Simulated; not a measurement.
**BAs (F-43m): relaxation of cell and ions in Python**

What cell does BAs (F-43m) relax to? Wanted for BAs (F-43m): a relaxation of cell and ions.

Program: the Python package of the program. Level of theory: DFT PBE, plane waves, PAW. These are calculated values, not measurements.

## Step 1: The system

Symmetry: F-43m, No. 216, cubic system. Conventional cell: a = 4.777 Å, b = 4.777 Å, c = 4.777 Å, α = 90.00°, β = 90.00°, γ = 90.00°. B (site symmetry -43m) is surrounded by 4 As at 2.07 Å. As (site symmetry -43m) is surrounded by 4 B at 2.07 Å.

The script holds or builds the structure itself.

## Step 2: Script

The input, vcrelax_bas.py:

```python
"""Cell relaxation of BAs."""

import argparse
import json

import dft as az
from ase import Atoms
from ase.neighborlist import neighbor_list
import numpy as np
from pymatgen.core import Structure
from pymatgen.core import Lattice, Structure
from pymatgen.io.ase import AseAtomsAdaptor

parser = argparse.ArgumentParser(description="Cell relaxation of BAs.")
parser.add_argument("--kgrid", type=int, nargs=3, default=[10, 10, 10], help="k-point sampling")
parser.add_argument("--filling", default="fixed", help="how the bands are filled")
parser.add_argument("--force-tol", type=float, required=True, help="force threshold (eV/A)")
args = parser.parse_args()

def edges_and_angles(cell):
    cell = np.asarray(cell)
    a, b, c = np.linalg.norm(cell, axis=1)
    cosines = cell[1] @ cell[2] / (b * c), cell[0] @ cell[2] / (a * c), cell[0] @ cell[1] / (a * b)
    return (a, b, c, *np.degrees(np.arccos(cosines)))

pmg_structure = Structure(
    Lattice([[0.0, 2.3885, 2.3885], [2.3885, 0.0, 2.3885], [2.3885, 2.3885, 0.0]]),
    ["B", "As"],
    [
        [0.0, 0.0, 0.0],
        [0.25, 0.25, 0.25],
    ],
)
crystal = az.Crystal.from_ase(AseAtomsAdaptor.get_atoms(pmg_structure))

# edges free, angles fixed
base = (
    crystal.calculation()
    .kpoints(*args.kgrid)
    .occupations(args.filling)
    .functional(az.Functional.PBE)
    .relax(force_tolerance=args.force_tol, max_steps=60, fix_cell=["angles"])
)
res = base.run(events_out="bas.ndjson")
with open("bas.ndjson") as stream:
    events = [json.loads(line) for line in stream]
steps = [e["data"] for e in events if e["event"] == "relax_step"]
report = res.report
print("step   energy (eV)     max comp. (eV/A)   P (GPa)  SCF")
for s in steps:
    print(f"{s['step']:4d} {s['lagrangian_ev']:15.5f} {s['allowed_force_max_ev_ang']:12.4f} {s['pressure_gpa']:10.3f} {s['n_scf']:5d}")

first, last = steps[0], steps[-1]
symbols = [site.symbol for site in res.lattice.sites]
print(f"energy gained {first['lagrangian_ev'] - last['lagrangian_ev']:.4f} eV in {len(steps) - 1} steps")
for label, vectors in (("before", first["cell_ang"]), ("after", res.lattice.cell_ang)):
    print(label, "a b c (A) {:.4f} {:.4f} {:.4f}  angles {:.2f} {:.2f} {:.2f}".format(*edges_and_angles(vectors)), f" V = {abs(np.linalg.det(vectors)):.3f} A^3")
print("final stress xx yy zz (GPa, compression positive):", np.round(np.diag(report["stress_gpa"]), 3) + 0.0)

change = np.array(last["positions_ang"]) @ np.linalg.inv(last["cell_ang"]) - np.array(first["positions_ang"]) @ np.linalg.inv(first["cell_ang"])
moved = np.linalg.norm(change @ np.array(last["cell_ang"]), axis=1)
print("displacement within the cell, strain taken out (A):", " ".join(f"{s}:{d:.3f}" for s, d in zip(symbols, moved)))

final = Atoms(symbols, positions=last["positions_ang"], cell=res.lattice.cell_ang, pbc=True)
i, j, d = neighbor_list("ijd", final, 4.5)
print("neighbours within 1.1 times the shortest distance of each atom (A)")
for atom in range(len(final)):
    near = [m for m in np.argsort(d) if i[m] == atom]
    shell = [m for m in near if d[m] < 1.1 * d[near[0]]]
    print(f"{symbols[atom]}{atom} ({len(shell)}):", ", ".join(f"{symbols[j[m]]} {d[m]:.3f}" for m in shell))

print("atom   start x y z (A)              end x y z (A)")
for symbol, a, b in zip(symbols, first["positions_ang"], last["positions_ang"]):
    print(f"{symbol:3s}", " ".join(f"{v:8.4f}" for v in a), "  ", " ".join(f"{v:8.4f}" for v in b))

for key in ("converged", "n_iterations", "n_electrons", "n_kpoints", "n_pw", "n_symmetry_ops", "free_energy_ev", "fermi_energy_ev"):
    print(f"{key:18s} {report[key]}")

final = Structure(res.lattice.cell_ang, [s.symbol for s in res.lattice.sites], [s.position_frac for s in res.lattice.sites])
distances = np.array([n.nn_distance for shell in final.get_all_neighbors(5.0) for n in shell])
values, counts = np.unique(distances.round(2), return_counts=True)
print("distance (A)  neighbours per atom")
for value, count in list(zip(values, counts))[:14]:
    print(f"{value:10.2f} {count / len(final):10.2f}")
```

## Step 3: Running it

Command:

```sh
> python vcrelax_bas.py --force-tol 0.05
```

Log:

```text
DeckWarning: basis.ecutwfc = 420 eV, auto-derived from the records' recommended cutoffs: set by B (normal level)
DeckWarning: crystal.symmetry: narrowed to the stabiliser of the fixed cell quantities (relax.cell.fix) — unitary ops 24 → 6. The narrowing is safe, since a smaller group never makes results wrong: the run goes on under it, on as many k-points as the starting group would need, or more. Excluded: 18 operations that would move a fixed cell quantity at a test strain (relax.cell.fix fixes alpha, beta, gamma). The cell can leave their symmetry as it relaxes.
step   energy (eV)     max comp. (eV/A)   P (GPa)  SCF
   1     -5012.10028       0.0000      2.769     6
   2     -5012.10437       0.0000      0.750     5
   3     -5012.10464       0.0000      0.023     5
   4     -5012.10500       0.0000      0.038     5
energy gained 0.0047 eV in 3 steps
before a b c (A) 3.3778 3.3778 3.3778  angles 60.00 60.00 60.00  V = 27.252 A^3
after a b c (A) 3.4004 3.4004 3.4004  angles 60.00 60.00 60.00  V = 27.801 A^3
final stress xx yy zz (GPa, compression positive): [0.038 0.038 0.038]
displacement within the cell, strain taken out (A): B:0.000 As:0.000
neighbours within 1.1 times the shortest distance of each atom (A)
B0 (4): As 2.082, As 2.082, As 2.082, As 2.082
As1 (4): B 2.082, B 2.082, B 2.082, B 2.082
atom   start x y z (A)              end x y z (A)
B     0.0000   0.0000   0.0000      0.0000   0.0000   0.0000
As    1.1943   1.1943   1.1943      1.2022   1.2022   1.2022
converged          True
n_iterations       5
n_electrons        18.0
n_kpoints          116
n_pw               537
n_symmetry_ops     6
free_energy_ev     -5012.104995847172
fermi_energy_ev    10.810430231416047
distance (A)  neighbours per atom
      2.08       4.00
      3.40      12.00
      3.99      12.00
      4.81       6.00
```

(Warnings from the package without file and line.)

Wall time 23 s (1 thread of Arm Neoverse N1, shared host); peak memory 0.47 GiB.

## Step 4: What the engine kept of the run

The report of the run holds:

```csv
item,value
SCF cycles in all,21
k-points solved,116
plane waves,537
bands,13
valence electrons,18
free energy (eV),-5012.10500
Fermi level (eV),10.810
"lowest empty less highest filled level on the mesh, by band count (eV)",1.204
pressure (GPa; positive when compressed),0.04
```

## Step 5: Path of the relaxation

Relaxation path:

| step | E - E(step 1) (eV/cell) | largest force component (eV/Å) | pressure (GPa) | volume (Å³) |
| --- | --- | --- | --- | --- |
| 1 | 0.0000 | 0.0000 | 2.77 | 27.25 |
| 2 | -0.0041 | 0.0000 | 0.75 | 27.65 |
| 3 | -0.0044 | 0.0000 | 0.02 | 27.80 |
| 4 | -0.0047 | 0.0000 | 0.04 | 27.80 |

Step 1 is the start. Step 4 repeats the geometry before it on a plane-wave basis chosen anew for that cell, so its energy need not be comparable with the rows above.

Lengths and angles in the start's conventional setting:

|  | before | after | change |
| --- | --- | --- | --- |
| a (Å) | 4.777 | 4.809 | +0.7 % |
| b (Å) | 4.777 | 4.809 | +0.7 % |
| c (Å) | 4.777 | 4.809 | +0.7 % |
| volume (Å³/atom) | 13.63 | 13.90 | +2.0 % |
| shortest distance (Å) | 2.069 | 2.082 | +0.7 % |
| space group (0.01 Å) | F-43m | F-43m | same |

## Step 6: Results

| quantity | value |
| --- | --- |
| free energy | -5012.1050 eV (-2506.0525 eV/atom) |
| moves of the relaxation | 2 |
| energy gained (ahead of the last change of basis) | 2.2 meV/atom |
| last largest force component | 0.0000 eV/Å |
| relaxed conventional cell | a = 4.809 Å, b = 4.809 Å, c = 4.809 Å, α = 90.00°, β = 90.00°, γ = 90.00° |
| space group at the end | F-43m |

**Reading.** Over 2 moves the cell grew by 2.0 % in volume, and the space group stayed F-43m. What to keep in mind:
- Forces vanish by symmetry, so the ions can't move, and the end may be a saddle.
- Under fixed occupations the level called the Fermi level is the highest filled one on the SCF mesh; off the mesh a filled band can lie a little above it.
- An absolute Fermi energy rests on an arbitrary zero of the periodic potential and has no direct meaning.
- Energies along a relaxation are free energies. Rows at an unchanged volume are solved on a plane-wave basis chosen afresh for that cell, so the energy jumps there and such rows are no steps of the walk.
- Edges and angles that the script prints are those of the cell as typed, here a primitive one.
